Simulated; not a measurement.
# Nb2C3: what a guessed cell relaxes into

Aim: relax a trial structure of Nb2C3 and see where it ends.

Computed with an electronic-structure code (DFT PBE, scalar-relativistic, plane waves, PAW, unless a step's input says otherwise).

## (1) The system as given

Symmetry: P-4m2, No. 115, tetragonal system. The conventional cell has a = 3.204 Å, b = 3.204 Å, c = 5.937 Å, α = 90.00°, β = 90.00°, γ = 90.00°. Nb (site symmetry 2mm) is surrounded by 7 C at 2.21 to 2.36 Å. C (site symmetry -4m2) is surrounded by 4 Nb at 2.21 Å. Around C (site symmetry 2mm) lie 5 Nb at 2.23 to 2.36 Å.

As a file:

```cif
data_structure
_symmetry_space_group_name_H-M 'P-4m2'
_symmetry_Int_Tables_number 115
_cell_length_a 3.2039
_cell_length_b 3.2039
_cell_length_c 5.9370
_cell_angle_alpha 90.000
_cell_angle_beta 90.000
_cell_angle_gamma 90.000
_cell_volume 60.94
loop_
_atom_site_label
_atom_site_type_symbol
_atom_site_symmetry_multiplicity
_atom_site_Wyckoff_symbol
_atom_site_fract_x
_atom_site_fract_y
_atom_site_fract_z
_atom_site_occupancy
Nb1 Nb 2 g 0.50000 0.00000 0.25601 1
C1 C 1 a 0.00000 0.00000 0.00000 1
C2 C 2 g 0.50000 0.00000 0.63162 1
```

Recipe of the guess: species swapped into a database cell of P2Rh3 (P-4m2, No. 115), with Nb on the P sites and C on the Rh sites. Its size is a rough estimate.

## (2) A first look at the guess

input.yaml reads:

```yaml
crystal:
  lattice:
    - [3.20387948, 0.0, 0.0]
    - [0.0, 3.20387948, 0.0]
    - [0.0, 0.0, 5.93701114]
  atoms:
    - { symbol: Nb, position: [0.5, 0.0, 0.25600602] }
    - { symbol: Nb, position: [0.0, 0.5, 0.74399398] }
    - { symbol: C, position: [0.0, 0.0, 0.0] }
    - { symbol: C, position: [0.5, 0.0, 0.63161503] }
    - { symbol: C, position: [0.0, 0.5, 0.36838497] }
basis:
  ecutwfc: 420
kpoints:
  mp_grid: { grid: [6, 6, 4] }
hamiltonian:
  xc: pbe
scf:
  occupations: { method: gaussian, width: 0.1 }
  lower_state_search: "off"
output:
  forces: true
  stress: true
  eigenvalues: true
```

Run with:

```bash
dft run input.yaml --threads 1 --pin off --max-ram 2560MiB --backend cpu --events-out ev --progress --plain --runs-dir out
```

The log of the run (excerpt; [...] marks lines left out):

```text
Warning: RAYON_NUM_THREADS=1 ignored (pool sized by the plan → 1); use --threads N
[...]
Pseudopotentials: kind: paw
Pseudopotential: Nb, paw, valence charge 13, recommended cutoff 420 eV (normal), Nb.paw
Pseudopotential: C, paw, valence charge 4, recommended cutoff 420 eV (normal), C.paw
Functional definition: PBE
[...]
Crystal: 5 atoms, lattice volume = 60.942 Å³
Basis set: ecut = 420 eV, 1227 PW (Γ), exchange–correlation on 48×48×80 points (8 copies of the dense FFT grid, shifted against one another)
Bands: 24, of which v1, the nominal top of the filled ones, is band 19 counted from 1 (18 counted from 0)
Symmetry: 8 space group operations
Space group: P-4m2 (ITA 115), of the structure as read, at distance tolerance 3.9e-5 Å
[...]
SCF converged after 8 iterations
Free energy (F): -9853.906218 eV
[...]
E sigma→0 (E₀):  -9853.895311 eV
Entropy (-TS):   -0.021814 eV (-4.363 meV/atom)
Fermi energy:    13.466655 eV
[...]
--- Forces (eV/Å), atoms counted from 1 ---
  atom   1  Nb     0.00000000     0.00000000     0.70077566
  atom   2  Nb    -0.00000000     0.00000000    -0.70077566
  atom   3  C     -0.00000000     0.00000000     0.00000000
  atom   4  C      0.00000000     0.00000000     1.48663119
  atom   5  C     -0.00000000     0.00000000    -1.48663119
[...]
--- Stress (GPa, compression-positive) ---
      -22.012909       0.000000      -0.000000
        0.000000     -22.012909       0.000000
       -0.000000       0.000000     -10.003298
  P = ⅓ Tr σ = -18.0097 GPa (-180.097 kbar)
--- Band table (eV; the first three rows and the last of 30) ---
[... band rows left out ...]
[...]
```

Wall time 4.2 s (1 thread of AMD EPYC (Zen 3), shared host); peak memory 0.37 GiB.

From the probe: pressure -18.0 GPa, largest force 1.49 eV/Å, gap on this mesh none (metal). A guess like this is first relaxed loosely on the coarse mesh.

## (3) Rough relaxation on the coarse mesh

Edit input.yaml of step 2 so:

```diff
@@ -24 +24,6 @@
   eigenvalues: true
+relax:
+  adjacent_minimum: "off"
+  f_tol: 0.04
+  max_steps: 70
+  cell: { stress_tol: 0.4 }
```

Run with:

```bash
dft run input.yaml --threads 1 --pin off --max-ram 2560MiB --backend cpu --events-out ev --progress --plain --runs-dir out
```

The log of the run:

```text
Warning: RAYON_NUM_THREADS=1 ignored (pool sized by the plan → 1); use --threads N
Engine: dft, x86_64-unknown-linux-gnu
[... 4 set-up lines as earlier in the session ...]
  parameter kappa = 0.804
  parameter beta = 0.06672455060314922
  exchange = pbe_x(kappa = kappa, mu = beta*pi^2/3)
  correlation = pbe_c(beta = beta)
Crystal: 5 atoms, lattice volume = 60.942 Å³
Basis set: ecut = 420 eV, 1227 PW (Γ), exchange–correlation on 48×48×80 points (8 copies of the dense FFT grid, shifted against one another)
Bands: 24, of which v1, the nominal top of the filled ones, is band 19 counted from 1 (18 counted from 0)
[... 2 set-up lines as earlier in the session ...]
k-points: 30 of 144 (time reversal used)
Non-local potential: Nb, projectors of the file, l = 0: 3, l = 1: 2, l = 2: 2, l = 3: 1
Non-local potential: C, projectors of the file, l = 0: 2, l = 1: 2, l = 2: 1
PAW form: soft (Blöchl's): semilocal exchange-correlation on the pseudo side does not see the compensation charge
PAW one-centre angular grid: Nb, 590 points (default); XC on 64 Gauss nodes
PAW one-centre angular grid: C, 110 points (default); XC on 64 Gauss nodes
Initial density: superposition of atomic densities (neutral atoms: chi_scale 0, normalization atom), corrected by the library's trained network
Initial wavefunctions: pseudopotential atomic-orbital guess
Functional: x = pbe(κ = 0.804, μ = 0.2195149727645171), c = pbe(β = 0.06672455060314922)
SCF iter   1: F=—  HF=-9853.920211 eV  |F-HF|=—  |Δ(HF+E_count)|=         —  Δρ=1.26e-2  dr2=1.02e-1  ethr=1.77e-3  ⟨swp⟩=5.0  Hψ=3161  notcnv=0
preconditioner: auto → Kerker (q_TF=auto, 2.522 Å⁻¹)  [metal: Δε(μ)=0.052 eV  Ē_g=6.519 eV  σ=0.100 eV  W_gap=0.28  n_scr=16 (ndim 8)  ℏωp=22.3 eV  f_vac=0.000  D(μ)=4.07/eV (n_scr^D=38)]
SCF iter   2: F=—  HF=-9853.905975 eV  |F-HF|=—  |Δ(HF+E_count)|=   1.42e-2  Δρ=5.26e-3  dr2=8.53e-3  ethr=2.68e-4  ⟨swp⟩=1.0  Hψ=961  notcnv=0  defer=1
SCF iter   3: F=—  HF=-9853.906053 eV  |F-HF|=—  |Δ(HF+E_count)|=   7.86e-5  Δρ=2.76e-3  dr2=2.71e-3  ethr=2.25e-5  ⟨swp⟩=2.0  Hψ=969  notcnv=0  defer=1
SCF iter   4: F=—  HF=-9853.906198 eV  |F-HF|=—  |Δ(HF+E_count)|=   1.45e-4  Δρ=4.62e-4  dr2=1.72e-4  ethr=7.14e-6  ⟨swp⟩=2.6  Hψ=1053  notcnv=0  defer=1
SCF iter   5: F=—  HF=-9853.906201 eV  |F-HF|=—  |Δ(HF+E_count)|=   3.09e-6  Δρ=2.40e-4  dr2=5.10e-5  ethr=4.52e-7  ⟨swp⟩=2.0  Hψ=962  notcnv=0  defer=1
SCF iter   6: F=—  HF=-9853.906218 eV  |F-HF|=—  |Δ(HF+E_count)|=   1.67e-5  Δρ=6.36e-5  dr2=3.53e-6  ethr=1.34e-7  ⟨swp⟩=2.1  Hψ=976  notcnv=0  defer=1
SCF iter   7: F=—  HF=-9853.906218 eV  |F-HF|=—  |Δ(HF+E_count)|=   1.34e-7  Δρ=1.50e-5  dr2=2.73e-7  ethr=9.29e-9  ⟨swp⟩=2.0  Hψ=1012  notcnv=0  defer=1
SCF iter   8: F=-9853.906218 eV  HF=-9853.906218 eV  |F-HF|=1.92e-8  |Δ(HF+E_count)|=   1.10e-8  Δρ=4.73e-6  dr2=2.67e-8  ethr=2.63e-10  ⟨swp⟩=5.9  Hψ=2511  notcnv=0
SCF 1 converged in 8 iterations: F = -9853.906218 eV  dr2 = 2.67e-8
relax step   1: F+E_penalty+E_count = -9853.90621771 eV  Δ(F+E_penalty+E_count) = +0.000e0 eV  max|allowed force component| = 1.487e0 eV/Å  Δτ_max = 0.0000 Å  P = -18.010 GPa  Ω = 60.942 Å³  (8 SCF iters, dr2 threshold 1.00e-7 eV, accepted)
Crystal: 5 atoms, lattice volume = 52.995 Å³
Basis set: ecut = 420 eV, 1003 PW (Γ), exchange–correlation on 48×48×80 points (8 copies of the dense FFT grid, shifted against one another)
Initial density: handed on by an earlier stage of this run
Initial wavefunctions: those handed on with the density
iter 1 solved again at ethr=2.76e-3 eV; its pass at ethr=3.10e-3 eV (dr2=1.05e0 eV) is discarded
SCF iter   1: F=—  HF=-9854.654555 eV  |F-HF|=—  |Δ(HF+E_count)|=         —  Δρ=4.02e-2  dr2=1.06e0  ethr=2.76e-3  ⟨swp⟩=1.0  Hψ=4412  notcnv=0
preconditioner: auto → Kerker (q_TF=auto, 2.581 Å⁻¹)  [metal: Δε(μ)=0.034 eV  Ē_g=7.499 eV  σ=0.100 eV  W_gap=0.19  n_scr=16 (ndim 8)  ℏωp=23.9 eV  f_vac=0.000  D(μ)=1.75/eV (n_scr^D=16)]
SCF iter   2: F=—  HF=-9854.449605 eV  |F-HF|=—  |Δ(HF+E_count)|=   2.05e-1  Δρ=1.38e-2  dr2=6.85e-2  ethr=2.76e-3  ⟨swp⟩=2.0  Hψ=1139  notcnv=0
SCF iter   3: F=—  HF=-9854.435675 eV  |F-HF|=—  |Δ(HF+E_count)|=   1.39e-2  Δρ=6.47e-3  dr2=1.68e-2  ethr=1.80e-4  ⟨swp⟩=1.2  Hψ=903  notcnv=0
SCF iter   4: F=—  HF=-9854.431573 eV  |F-HF|=—  |Δ(HF+E_count)|=   4.10e-3  Δρ=9.08e-4  dr2=4.14e-4  ethr=4.42e-5  ⟨swp⟩=2.5  Hψ=1203  notcnv=0  defer=1
SCF iter   5: F=—  HF=-9854.431568 eV  |F-HF|=—  |Δ(HF+E_count)|=   4.96e-6  Δρ=1.90e-4  dr2=4.32e-5  ethr=1.09e-6  ⟨swp⟩=2.7  Hψ=1227  notcnv=0  defer=1
SCF iter   6: F=—  HF=-9854.431566 eV  |F-HF|=—  |Δ(HF+E_count)|=   2.29e-6  Δρ=1.21e-4  dr2=1.01e-5  ethr=1.14e-7  ⟨swp⟩=2.0  Hψ=969  notcnv=0  defer=2
SCF iter   7: F=—  HF=-9854.431564 eV  |F-HF|=—  |Δ(HF+E_count)|=   1.32e-6  Δρ=3.91e-5  dr2=2.01e-6  ethr=2.65e-8  ⟨swp⟩=2.0  Hψ=1009  notcnv=0  defer=2
SCF iter   8: F=-9854.431564 eV  HF=-9854.431564 eV  |F-HF|=6.76e-8  |Δ(HF+E_count)|=   1.60e-7  Δρ=9.33e-6  dr2=1.12e-7  ethr=1.32e-9  ⟨swp⟩=6.6  Hψ=2980  notcnv=0
SCF 2 converged in 8 iterations: F = -9854.431564 eV  dr2 = 1.12e-7
relax step   2: F+E_penalty+E_count = -9854.43156416 eV  Δ(F+E_penalty+E_count) = -5.253e-1 eV  max|allowed force component| = 4.679e-1 eV/Å  Δτ_max = 0.1655 Å  P = +15.739 GPa  Ω = 52.995 Å³  energy of the carried Pulay correction = +1.304e-2 eV  (8 SCF iters, dr2 threshold 5.00e-7 eV, accepted)
Crystal: 5 atoms, lattice volume = 56.260 Å³
Basis set: ecut = 420 eV, 1067 PW (Γ), exchange–correlation on 48×48×80 points (8 copies of the dense FFT grid, shifted against one another)
iter 1 solved again at ethr=4.80e-4 eV; its pass at ethr=3.10e-3 eV (dr2=1.83e-1 eV) is discarded
SCF iter   1: F=—  HF=-9854.598742 eV  |F-HF|=—  |Δ(HF+E_count)|=         —  Δρ=1.48e-2  dr2=1.87e-1  ethr=4.80e-4  ⟨swp⟩=1.0  Hψ=4056  notcnv=0
preconditioner: auto → Kerker (q_TF=auto, 2.556 Å⁻¹)  [metal: Δε(μ)=0.027 eV  Ē_g=7.016 eV  σ=0.100 eV  W_gap=0.15  n_scr=16 (ndim 8)  ℏωp=23.2 eV  f_vac=0.000  D(μ)=1.89/eV (n_scr^D=16)]
SCF iter   2: F=—  HF=-9854.565225 eV  |F-HF|=—  |Δ(HF+E_count)|=   3.35e-2  Δρ=3.80e-3  dr2=1.01e-2  ethr=4.80e-4  ⟨swp⟩=2.0  Hψ=1123  notcnv=0
SCF iter   3: F=—  HF=-9854.563680 eV  |F-HF|=—  |Δ(HF+E_count)|=   1.55e-3  Δρ=1.98e-3  dr2=2.97e-3  ethr=2.65e-5  ⟨swp⟩=1.2  Hψ=735  notcnv=0
SCF iter   4: F=—  HF=-9854.563043 eV  |F-HF|=—  |Δ(HF+E_count)|=   6.37e-4  Δρ=4.31e-4  dr2=2.64e-4  ethr=7.80e-6  ⟨swp⟩=2.4  Hψ=1148  notcnv=0
SCF iter   5: F=—  HF=-9854.563001 eV  |F-HF|=—  |Δ(HF+E_count)|=   4.18e-5  Δρ=2.54e-4  dr2=5.20e-5  ethr=6.96e-7  ⟨swp⟩=2.1  Hψ=958  notcnv=0
SCF iter   6: F=—  HF=-9854.562992 eV  |F-HF|=—  |Δ(HF+E_count)|=   8.77e-6  Δρ=6.20e-5  dr2=4.58e-6  ethr=1.37e-7  ⟨swp⟩=2.0  Hψ=1023  notcnv=0
SCF iter   7: F=-9854.562992 eV  HF=-9854.562992 eV  |F-HF|=5.09e-8  |Δ(HF+E_count)|=   1.31e-9  Δρ=1.48e-5  dr2=1.78e-7  ethr=1.32e-9  ⟨swp⟩=3.3  Hψ=2911  notcnv=0
SCF 3 converged in 7 iterations: F = -9854.562992 eV  dr2 = 1.78e-7
relax step   3: F+E_penalty+E_count = -9854.56299209 eV  Δ(F+E_penalty+E_count) = -1.314e-1 eV  max|allowed force component| = 1.311e-1 eV/Å  Δτ_max = 0.0186 Å  P = -1.731 GPa  Ω = 56.260 Å³  energy of the carried Pulay correction = +7.469e-3 eV  (7 SCF iters, dr2 threshold 5.00e-7 eV, accepted)
Crystal: 5 atoms, lattice volume = 56.065 Å³
Basis set: ecut = 420 eV, 1091 PW (Γ), exchange–correlation on 48×48×80 points (8 copies of the dense FFT grid, shifted against one another)
iter 1 solved again at ethr=9.68e-6 eV; its pass at ethr=3.10e-3 eV (dr2=3.68e-3 eV) is discarded
SCF iter   1: F=—  HF=-9854.578082 eV  |F-HF|=—  |Δ(HF+E_count)|=         —  Δρ=2.60e-3  dr2=3.73e-3  ethr=9.68e-6  ⟨swp⟩=1.9  Hψ=4327  notcnv=0
preconditioner: auto → Kerker (q_TF=auto, 2.557 Å⁻¹)  [metal: Δε(μ)=0.032 eV  Ē_g=7.085 eV  σ=0.100 eV  W_gap=0.18  n_scr=16 (ndim 8)  ℏωp=23.3 eV  f_vac=0.000  D(μ)=2.18/eV (n_scr^D=16)]
SCF iter   2: F=—  HF=-9854.577446 eV  |F-HF|=—  |Δ(HF+E_count)|=   6.35e-4  Δρ=1.40e-3  dr2=1.07e-3  ethr=9.68e-6  ⟨swp⟩=1.1  Hψ=722  notcnv=0
SCF iter   3: F=—  HF=-9854.577171 eV  |F-HF|=—  |Δ(HF+E_count)|=   2.76e-4  Δρ=2.01e-4  dr2=2.31e-5  ethr=2.82e-6  ⟨swp⟩=2.1  Hψ=993  notcnv=0
SCF iter   4: F=—  HF=-9854.577143 eV  |F-HF|=—  |Δ(HF+E_count)|=   2.75e-5  Δρ=5.69e-5  dr2=1.64e-6  ethr=6.08e-8  ⟨swp⟩=2.6  Hψ=1143  notcnv=0
iter 5 did not close the SCF: its close was put off for the readings that it lacked (scf_convergence_deferred on its scf_iter line)
SCF iter   5: F=-9854.577143 eV  HF=-9854.577143 eV  |F-HF|=1.92e-8  |Δ(HF+E_count)|=   8.62e-8  Δρ=1.13e-5  dr2=1.08e-7  ethr=4.31e-9  ⟨swp⟩=2.3  Hψ=1057  notcnv=0
SCF iter   6: F=-9854.577143 eV  HF=-9854.577143 eV  |F-HF|=3.57e-9  |Δ(HF+E_count)|=   2.55e-9  Δρ=3.28e-6  dr2=1.08e-8  ethr=2.83e-10  ⟨swp⟩=2.0  Hψ=2432  notcnv=0
SCF 4 converged in 6 iterations: F = -9854.577143 eV  dr2 = 1.08e-8
relax step   4: F+E_penalty+E_count = -9854.57714312 eV  Δ(F+E_penalty+E_count) = -1.415e-2 eV  max|allowed force component| = 1.039e-1 eV/Å  Δτ_max = 0.0048 Å  P = -0.181 GPa  Ω = 56.065 Å³  energy of the carried Pulay correction = +7.793e-3 eV  (6 SCF iters, dr2 threshold 5.00e-7 eV, accepted)
Crystal: 5 atoms, lattice volume = 56.103 Å³
iter 1 solved again at ethr=1.87e-5 eV; its pass at ethr=3.10e-3 eV (dr2=7.11e-3 eV) is discarded
SCF iter   1: F=—  HF=-9854.581429 eV  |F-HF|=—  |Δ(HF+E_count)|=         —  Δρ=2.91e-3  dr2=7.23e-3  ethr=1.87e-5  ⟨swp⟩=1.7  Hψ=3907  notcnv=0
preconditioner: auto → Kerker (q_TF=auto, 2.557 Å⁻¹)  [metal: Δε(μ)=0.042 eV  Ē_g=7.085 eV  σ=0.100 eV  W_gap=0.24  n_scr=16 (ndim 8)  ℏωp=23.3 eV  f_vac=0.000  D(μ)=2.27/eV (n_scr^D=16)]
SCF iter   2: F=—  HF=-9854.580423 eV  |F-HF|=—  |Δ(HF+E_count)|=   1.01e-3  Δρ=1.43e-3  dr2=1.81e-3  ethr=1.87e-5  ⟨swp⟩=1.1  Hψ=722  notcnv=0
SCF iter   3: F=—  HF=-9854.579993 eV  |F-HF|=—  |Δ(HF+E_count)|=   4.30e-4  Δρ=2.26e-4  dr2=8.56e-5  ethr=4.77e-6  ⟨swp⟩=2.3  Hψ=979  notcnv=0
SCF iter   4: F=—  HF=-9854.579939 eV  |F-HF|=—  |Δ(HF+E_count)|=   5.40e-5  Δρ=8.08e-5  dr2=4.82e-6  ethr=2.25e-7  ⟨swp⟩=2.1  Hψ=919  notcnv=0
iter 5 did not close the SCF: its close was put off for the readings that it lacked (scf_convergence_deferred on its scf_iter line)
SCF iter   5: F=-9854.579938 eV  HF=-9854.579938 eV  |F-HF|=3.04e-8  |Δ(HF+E_count)|=   8.53e-7  Δρ=1.81e-5  dr2=1.63e-7  ethr=1.27e-8  ⟨swp⟩=2.0  Hψ=992  notcnv=0
SCF iter   6: F=-9854.579938 eV  HF=-9854.579938 eV  |F-HF|=1.73e-8  |Δ(HF+E_count)|=   1.41e-9  Δρ=4.29e-6  dr2=2.63e-8  ethr=4.29e-10  ⟨swp⟩=2.1  Hψ=2410  notcnv=0
SCF 5 converged in 6 iterations: F = -9854.579938 eV  dr2 = 2.63e-8
relax step   5: F+E_penalty+E_count = -9854.57993819 eV  Δ(F+E_penalty+E_count) = -2.795e-3 eV  max|allowed force component| = 1.300e-2 eV/Å  Δτ_max = 0.0076 Å  P = +0.034 GPa  Ω = 56.103 Å³  energy of the carried Pulay correction = +7.730e-3 eV  (6 SCF iters, dr2 threshold 5.00e-7 eV, accepted)
Initial wavefunctions: pseudopotential atomic-orbital guess (no wavefunctions were taken with the density)
iter 1 solved again at ethr=6.33e-8 eV; its pass at ethr=3.10e-3 eV (dr2=2.40e-5 eV) is discarded
SCF iter   1: F=—  HF=-9854.574479 eV  |F-HF|=—  |Δ(HF+E_count)|=         —  Δρ=2.87e-4  dr2=8.04e-6  ethr=6.33e-8  ⟨swp⟩=3.0  Hψ=5069  notcnv=0
preconditioner: auto → Kerker (q_TF=auto, 2.557 Å⁻¹)  [metal: Δε(μ)=0.038 eV  Ē_g=7.087 eV  σ=0.100 eV  W_gap=0.21  n_scr=16 (ndim 8)  ℏωp=23.3 eV  f_vac=0.000  D(μ)=2.29/eV (n_scr^D=16)]
SCF iter   2: F=—  HF=-9854.574450 eV  |F-HF|=—  |Δ(HF+E_count)|=   2.83e-5  Δρ=1.51e-4  dr2=1.72e-6  ethr=2.12e-8  ⟨swp⟩=2.3  Hψ=1060  notcnv=0
SCF iter   3: F=—  HF=-9854.574455 eV  |F-HF|=—  |Δ(HF+E_count)|=   4.80e-6  Δρ=1.74e-5  dr2=3.31e-8  ethr=4.51e-9  ⟨swp⟩=2.0  Hψ=1055  notcnv=0
iter 4 did not close the SCF: its close was put off for the readings that it lacked (scf_convergence_deferred on its scf_iter line)
SCF iter   4: F=-9854.574455 eV  HF=-9854.574455 eV  |F-HF|=1.16e-10  |Δ(HF+E_count)|=   5.54e-8  Δρ=9.77e-7  dr2=4.75e-10  ethr=8.72e-11  ⟨swp⟩=2.0  Hψ=1055  notcnv=0
iter 5 did not close the SCF: its close was put off for the readings that it lacked (scf_convergence_deferred on its scf_iter line)
SCF iter   5: F=-9854.574455 eV  HF=-9854.574455 eV  |F-HF|=2.73e-11  |Δ(HF+E_count)|=  2.73e-11  Δρ=2.05e-7  dr2=5.78e-11  ethr=1.25e-12  ⟨swp⟩=2.7  Hψ=1266  notcnv=0
SCF iter   6: F=-9854.574455 eV  HF=-9854.574455 eV  |F-HF|=0.00e0  |Δ(HF+E_count)|=  1.82e-12  Δρ=5.50e-8  dr2=3.83e-12  ethr=1.00e-12  ⟨swp⟩=2.0  Hψ=1680  notcnv=0
SCF 6 converged in 6 iterations: F = -9854.574455 eV  dr2 = 3.83e-12
relax step   6: F+E_penalty+E_count = -9854.57445507 eV  Δ(F+E_penalty+E_count) = +5.483e-3 eV  max|allowed force component| = 1.260e-2 eV/Å  Δτ_max = 0.0000 Å  P = -0.097 GPa  Ω = 56.103 Å³  stress off target by 1.59e-1 GPa  SCF on the basis re-selected at this cell (its energy is not comparable with the rows above)  (6 SCF iters)
basis re-selected at this cell: Δ(F+E_penalty+E_count) = +5.483e-3 eV, ΔP = -0.131 GPa vs the last step (what re-selecting the basis moved, of the pressure what is left beyond the Pulay correction that the steps carried, after the strain that the cell walked since its last selection, with what the two solves' SCF thresholds leave and, on support functions, any second-order correction that the steps lacked; it is no measure of the basis error at this ecutwfc). This SCF's stress stands 1.59e-1 GPa from its target on what of the cell is left free (relax.cell.stress_tol is 4.00e-1 GPa) and its largest allowed force component is 1.26e-2 eV/Å (relax.f_tol is 4.00e-2 eV/Å): within both
SCF converged after 6 iterations
Free energy (F): -9854.574455 eV
Harris-Foulkes:  -9854.574455 eV  (|F-HF|=0.00e0)
Internal energy: -9854.563019 eV  (E = F + TS)
E sigma→0 (E₀):  -9854.568737 eV
Entropy (-TS):   -0.011436 eV (-2.287 meV/atom)
Fermi energy:    15.119918 eV
--- Per-component energies (eV) ---
  E_band       = -122.638227
  E_kinetic    = 1048.139584
  E_local      = -1704.152315  (includes V_loc(G=0)·N_el)
  E_nonlocal   = 316.357391
  E_hartree    = 525.688914
  E_xc         = -495.004561
  E_vxc        = -604.286591  (∫ρ·V_xc dr)
  E_paw        = -6440.572773  (= ΣΔE_a)
  E_vpaw       = -230.074180  (= ΣTr[D̂ρ^β])
  E_aug_tail   = 0.000030  (compensation charges beyond the density's cutoff)
  E_ewald      = -3105.019290
  E_smearing   = -0.011436  (= −TS)
  E_closure    = -0.000000  (closes the sum)
  Σ components = -9854.574455   (vs F -9854.574455, Δ=0.00e0)
--- Forces (eV/Å), atoms counted from 1 ---
  atom   1  Nb     0.00000000     0.00000000    -0.01260398
  atom   2  Nb     0.00000000    -0.00000000     0.01260398
  atom   3  C      0.00000000    -0.00000000     0.00000000
  atom   4  C     -0.00000000     0.00000000    -0.00193748
  atom   5  C     -0.00000000    -0.00000000     0.00193748
  max |Σ_I F_I| component: 1.01e-16 eV/Å
--- Stress (GPa, compression-positive) ---
       -0.065404       0.000000      -0.000000
        0.000000      -0.065404      -0.000000
       -0.000000      -0.000000      -0.158898
  P = ⅓ Tr σ = -0.0966 GPa (-0.966 kbar)
--- Band table (eV; the first three rows and the last of 30) ---
  k-point 0: bands = ["-39.7265", "-39.7013", "-16.0242", "-15.7277", "-15.6469", "-15.6469", "-15.5506", "-15.5506", "2.1580", "4.2785", "6.1568", "11.0241", "11.5833", "12.6757", "12.8928", "12.8928", "14.3223", "14.4554", "14.4554", "16.0265", "16.0265", "17.2867", "17.6727", "18.0298"]
  k-point 1: bands = ["-39.7237", "-39.7041", "-15.9861", "-15.7681", "-15.6436", "-15.6436", "-15.5541", "-15.5541", "2.4172", "3.9022", "6.2681", "10.3496", "11.7952", "12.8978", "12.9701", "12.9701", "14.3108", "14.3108", "15.0081", "15.9807", "15.9807", "17.3307", "17.6238", "18.2996"]
  k-point 2: bands = ["-39.7197", "-39.7081", "-15.9204", "-15.8361", "-15.6399", "-15.6399", "-15.5578", "-15.5578", "3.0145", "3.1972", "6.3825", "9.9235", "11.8664", "12.9221", "13.0656", "13.0656", "14.1478", "14.1478", "15.9546", "15.9546", "16.5695", "17.1002", "17.3991", "17.5508"]
  k-point 29: bands = ["-39.6197", "-39.6197", "-16.0970", "-16.0590", "-16.0524", "-16.0348", "-15.7471", "-15.7471", "4.5450", "4.5450", "5.9830", "10.6043", "10.7200", "10.9309", "10.9309", "12.5615", "14.2328", "14.2939", "14.6627", "16.2400", "16.2400", "17.3055", "19.5116", "19.5116"]
--- Relaxed structure (5 steps of the walk, 5 accepted, 1 SCFs on fresh bases) ---
  F+E_penalty+E_count = -9854.57445507 eV   max|allowed force component| = 1.260e-2 eV/Å   (the final SCF, on the basis selected at the relaxed cell)
  cell:  # Å, volume = 56.1027 Å³
    - [3.0911770252450306, -1.5679898774579946e-34, -4.703969632373984e-33]
    - [-1.5679898774579946e-34, 3.0911770252450306, 0.0]
    - [-8.71678235213331e-33, 0.0, 5.871320035804959]
  atoms:
    - { symbol: Nb, position: [0.5, -5.345529420184391e-51, 0.26375220847300446] }
    - { symbol: Nb, position: [-1.5028108550974894e-34, 0.5, 0.7362477915269957] }
    - { symbol: C, position: [2.479637910910848e-34, -3.9843052233010053e-84, 9.35001635035804e-19] }
    - { symbol: C, position: [0.5, -5.345529420184391e-51, 0.660615623844314] }
    - { symbol: C, position: [1.2773892268328627e-34, 0.5, 0.3393843761556859] }
```

Wall time 36 s (1 thread of AMD EPYC (Zen 3), shared host); peak memory 0.39 GiB.

Relaxation path:

```
step  energy from step 1 (eV/cell)  largest force component (eV/Å)  pressure (GPa)  volume (Å³)
   1                        0.0000                          1.4866          -18.01        60.94
   2                       -0.5253                          0.4679           15.74        52.99
   3                       -0.6568                          0.1311           -1.73        56.26
   4                       -0.6709                          0.1039           -0.18        56.06
   5                       -0.6737                          0.0130            0.03        56.10
   6                       -0.6682                          0.0126           -0.10        56.10
```

Step 1 is the start. Step 6 repeats the geometry before it on a plane-wave basis chosen anew for that cell, so its energy need not be comparable with the rows above.

|  | before | after | change |
| --- | --- | --- | --- |
| a (Å) | 3.204 | 3.091 | -3.5 % |
| b (Å) | 3.204 | 3.091 | -3.5 % |
| c (Å) | 5.937 | 5.871 | -1.1 % |
| volume (Å³/atom) | 12.19 | 11.22 | -7.9 % |
| shortest distance (Å) | 2.208 | 2.188 | -0.9 % |
| space group (0.01 Å) | P-4m2 | P-4m2 | same |

The run keeps the 8 symmetry operations of the start, so it could not have lowered the symmetry.

[end of part 1 of 2]
